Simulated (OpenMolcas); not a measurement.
# Mn²⁺ among point charges: CASSCF and CASPT2 levels and susceptibility

Aim: the splitting of the states of Mn²⁺ in the field of 2 point charges, its lowest levels with spin-orbit coupling and its magnetic susceptibility.

Method: state-averaged CASSCF and CASPT2, spin-orbit coupling by RASSI with atomic mean-field integrals. Code: OpenMolcas 26.06.

## 1. The system

```
Species                           : Mn²⁺ (manganese, Z = 25, 23 electrons)
Basis                             : ANO-RCC-VDZP [5s4p2d1f], 34 functions
Scalar Hamiltonian                : DKH2, point nucleus
Inactive shells                   : 1s 2s 2p 3s 3p
Active space                      : 5 electrons in 5 orbitals (3d)
Some configurations of this space : 3d5
Orbitals                          : optimised for each spin and parity, averaged over all roots
```

Outer shells as boxes (Hund's rule):

3d5
```
3d [↑ ][↑ ][↑ ][↑ ][↑ ]
```

The ion sits among 2 point charges of -1 e arranged as a linear pair (D∞h), 1.85 Å from the ion.

Each step is its own input file, run in one work folder so that later steps find the files of earlier ones. Labels, J, g values, rates, χT and fits are worked out afterwards by a script from the matrices that RASSI stores. The input lists half of the charges; inversion (Group=XYZ) makes the rest.

## 2. One- and two-electron integrals

Input file a.inp:

```
&GATEWAY
Coord
1

Mn 0.0 0.0 0.0
Basis=ANO-RCC-VDZP
Group=XYZ
NoMove
AngMom=0.0 0.0 0.0
AMFI
XField
1 Angstrom 0
0.000000 0.000000 1.850000 -1.000000
&SEWARD
```

Launch:

```
OMP_NUM_THREADS=1 MOLCAS_MEM=1689 MOLCAS_PROJECT=a pymolcas a.inp > a.log
```

Log:

```text
Basis set label: MN.ANO-RCC...5S4P2D1F.

      Electronic valence basis set:
      ------------------
      Associated Effective Charge  25.000000 au
      Associated Actual Charge     25.000000 au
      Nuclear Model: Point charge

      Shell  nPrim  nBasis  Cartesian Spherical Contaminant
         s      21       5        X
         p      15       4        X
         d      10       2                 X
         f       6       1                 X
                  Relativistic Douglas-Kroll-Hess integrals:
                    - DKH order of Hamiltonian: 2
                    - DKH order of Properties : 0
                  Atomic mean-field integrals
```

## 3. CASSCF: sextets of even parity, 1 root

Input file a.inp:

```
&RASSCF
FileOrb=start.orb
Symmetry=1
Spin=6
nActEl=5 0 0
Inactive=3 6
Ras2=5 0
CIRoot=1 1 1
SDav=1
CIMx=300
Iter=120 100
PrWF=0.3
OrbListing=Nothing
MaxOrb=0
>>> COPY $Project.JobIph JOB001
```

start.orb holds the contracted functions of the basis, ordered by shell, or the orbitals of the step before.

Log (excerpt; [...] marks lines left out):

```text
[...]
      Number of active orbitals                  5
[...]
      Spin quantum number                      2.5
[...]
      Active orbitals                            5   0
[...]
      Number of CSFs                             1
      Number of root(s) required                 1
[...]
      Convergence after 10 iterations
[...]
      Natural orbitals and occupation numbers for root  1
      sym 1:   1.000000   1.000000   1.000000   1.000000   1.000000
::    RASSCF root number  1 Total energy:  -1157.75534288
```

## 4. Reference wave functions, quartets of even parity, 24 roots

Input file a.inp:

```
&RASSCF
FileOrb=start.orb
Symmetry=1
Spin=4
nActEl=5 0 0
Inactive=3 6
Ras2=5 0
CIRoot=24 24 1
SDav=24
CIMx=300
Iter=120 100
PrWF=0.3
OrbListing=Nothing
MaxOrb=0
>>> COPY $Project.JobIph JOB002
```

Log (excerpt; [...] marks lines left out):

```text
[...]
      Number of active orbitals                  5
[...]
      Spin quantum number                      1.5
[...]
      Active orbitals                            5   0
[...]
      Number of CSFs                            24
      Number of root(s) required                24
[...]
      Convergence after 10 iterations
[...]
      Natural orbitals and occupation numbers for root  1
      sym 1:   1.000000   1.000000   0.531789   1.000000   1.468211
      Natural orbitals and occupation numbers for root  2
      sym 1:   1.468211   1.000000   0.531789   1.000000   1.000000
      Natural orbitals and occupation numbers for root  3
      sym 1:   1.239701   0.760299   1.000000   0.760299   1.239701
::    RASSCF root number  1 Total energy:  -1157.61957532
::    RASSCF root number  2 Total energy:  -1157.61957532
::    RASSCF root number  3 Total energy:  -1157.61786025
[...]
::    RASSCF root number 21 Total energy:  -1157.50733966
::    RASSCF root number 22 Total energy:  -1157.50733966
::    RASSCF root number 23 Total energy:  -1157.49814893
::    RASSCF root number 24 Total energy:  -1157.49814893
```

## 5. Reference wave functions, doublets of even parity, 75 roots

Input file a.inp:

```
&RASSCF
FileOrb=start.orb
Symmetry=1
Spin=2
nActEl=5 0 0
Inactive=3 6
Ras2=5 0
CIRoot=75 75 1
SDav=75
CIMx=300
Iter=120 100
PrWF=0.3
OrbListing=Nothing
MaxOrb=0
>>> COPY $Project.JobIph JOB003
```

Log (excerpt; [...] marks lines left out):

```text
[...]
      Number of active orbitals                  5
[...]
      Spin quantum number                      0.5
[...]
      Active orbitals                            5   0
[...]
      Number of CSFs                            75
      Number of root(s) required                75
[...]
      Convergence after  9 iterations
[...]
      Natural orbitals and occupation numbers for root  1
      sym 1:   1.127711   1.000000   0.744578   1.000000   1.127711
      Natural orbitals and occupation numbers for root  2
      sym 1:   1.127711   1.000000   0.744578   1.000000   1.127711
      Natural orbitals and occupation numbers for root  3
      sym 1:   1.153016   0.907017   0.907017   0.879935   1.153016
::    RASSCF root number  1 Total energy:  -1157.55480562
::    RASSCF root number  2 Total energy:  -1157.55480562
::    RASSCF root number  3 Total energy:  -1157.55454419
[...]
::    RASSCF root number 27 Total energy:  -1157.52110682
::    RASSCF root number 28 Total energy:  -1157.51976864
::    RASSCF root number 29 Total energy:  -1157.51976864
::    RASSCF root number 30 Total energy:  -1157.51334694
```

## 6. RASSI: spin-orbit coupling between the states

Input file a.inp:

```
&RASSI
NrOfJobIphs=3 1 24 75
1
1 2 3 4 5 6 7 8 9 10 11 12 13 14 15 16 17 18 19 20 21 22 23 24
1 2 3 4 5 6 7 8 9 10 11 12 13 14 15 16 17 18 19 20 21 22 23 24 25 26 27
28 29 30 31 32 33 34 35 36 37 38 39 40 41 42 43 44 45 46 47 48 49 50 51
52 53 54 55 56 57 58 59 60 61 62 63 64 65 66 67 68 69 70 71 72 73 74 75
IphNames
JOB001
JOB002
JOB003
EJob
SpinOrbit
DIPRint=1.0
SOCoupling=1000.0
Subsets=2
Property=9
'ANGMOM' 1 'ANGMOM' 2 'ANGMOM' 3 'MLTPL  1' 1 'MLTPL  1' 2 'MLTPL  1' 3
'AMFI' 1 'AMFI' 2 'AMFI' 3
SOProperty=3
'ANGMOM' 1 'ANGMOM' 2 'ANGMOM' 3
```

Launch:

```
OMP_NUM_THREADS=1 MOLCAS_MEM=1689 MOLCAS_PROJECT=a pymolcas a.inp > a.log
```

Log (excerpt; [...] marks lines left out):

```text
SPIN-FREE ENERGIES:
  (Shifted by EMIN (a.u.) =      -1157.7553428750)
 SF State       Relative EMIN(au)   Rel lowest level(eV)    D:o, cm**(-1)      L_eff
     1             0.0000000000        0.0000000000              0.0000         0.0
     2             0.1357675594        3.6944234990          29797.5351         3.8
     3             0.1357675594        3.6944234990          29797.5351         3.8
     4             0.1374826224        3.7410927411          30173.9479         3.9
     5             0.1374826224        3.7410927411          30173.9479         3.9
     6             0.1416756718        3.8551914274          31094.2158         3.9
     7             0.1416756718        3.8551914274          31094.2158         3.9
     8             0.1431768423        3.8960403579          31423.6847         4.0
     9             0.1431768423        3.8960403579          31423.6847         4.0
    10             0.1444923732        3.9318377765          31712.4103         3.9
[...]
Eigenvalues of complex Hamiltonian:
   -----------------------------------
  (Shifted by EMIN (a.u.) =      -1157.7553428750)
 SO State       Relative EMIN(au)   Rel lowest level(eV)    D:o, cm**(-1)     J-value
     1            -0.0000703799        0.0000000000              0.0000         1.2
     2            -0.0000703799        0.0000000000              0.0000         1.2
     3            -0.0000687147        0.0000453099              0.3654         2.1
     4            -0.0000687147        0.0000453099              0.3654         2.1
     5            -0.0000678828        0.0000679485              0.5480         2.5
     6            -0.0000678828        0.0000679485              0.5480         2.5
     7             0.1349682390        3.6745880148          29637.5511         3.2
     8             0.1349682390        3.6745880148          29637.5511         3.2
     9             0.1353599990        3.6852483485          29723.5325         3.4
    10             0.1353599990        3.6852483485          29723.5325         3.4
    11             0.1358143042        3.6976106226          29823.2409         3.4
[...]
```

Time for these steps: 37 s (1 thread of Intel Xeon Platinum 8375C at 2.90GHz (Ice Lake), shared host).

Spin-free states, with their symmetry labels:

```csv
state,degeneracy,E (cm-1),free-ion L (%)
6Sigma,1,0,S (100)
4Delta,2,29798,G (86)
4Phi,2,30174,G (94)
4Pi,2,31094,G (96)
4Gamma,2,31424,G (100)
4Sigma,1,31712,G (100)
4Pi,2,33272,P (60)
4Sigma,1,36262,P (100)
4Delta,2,37359,D (82)
4Sigma,1,39160,D (100)
4Pi,2,41970,D (57)
2Gamma,2,44013,I (90)
2Sigma,1,44070,I (97)
2Pi,2,44104,I (97)
2H,2,44161,I (93)
2Delta,2,44203,I (97)
2Phi,2,44232,I (95)
2I,2,45053,I (100)
2Pi,2,49019,D (60)
2Delta,2,49077,D (56)
2Sigma,1,49745,F (86)
2Phi,2,50053,F (96)
2Sigma,1,50335,D (97)
2Pi,2,51027,H (38)
```

With spin-orbit coupling:

```tsv
E (cm-1)	Degeneracy	2S+1	g
0.0	2	6	0.00 0.00 10.01
0.4	2	6	0.00 0.00 6.01
0.5	2	6	2.00 6.01 6.01
29638	2	4	0.00 0.00 9.96
29724	2	4	0.00 0.00 5.93
29823	2	4	0.00 0.00 1.93
29939	2	4	0.00 0.00 2.00
30100	2	4	0.00 0.00 12.00
30157	2	4	0.00 0.00 8.04
30209	2	4	0.00 0.00 4.07
30257	2	4	0.00 0.00 0.07
31023	2	4	0.00 0.00 8.01
31066	2	4	0.00 0.00 4.00
31113	2	4	0.04 1.01 1.01
31167	2	4	0.74 0.74 3.96
31418	2	4	0.00 0.00 2.00
31425	2	4	0.00 0.00 14.01
31430	2	4	0.00 0.00 6.01
31432	2	4	0.00 0.00 10.01
31710	2	4	2.00 3.74 3.74
31714	2	4	0.00 0.00 6.00
32886	2	4	0.00 0.00 7.99
33123	2	4	0.00 0.00 3.99
33368	2	4	0.00 0.15 0.15
```

The table of states holds 24 of 58 computed; the rest, higher up, is left out. Principal g values are given for doublets only; a zero marks a field direction without first-order Zeeman splitting.

Powder χT (cm³ K/mol): 4.38 at 2 K, 4.39 at 5 K, 4.39 at 10 K, 4.39 at 20 K, 4.39 at 50 K, 4.39 at 100 K, 4.39 at 150 K, 4.39 at 200 K, 4.39 at 250 K, 4.39 at 300 K.

(Part 1 of 2 ends here.)
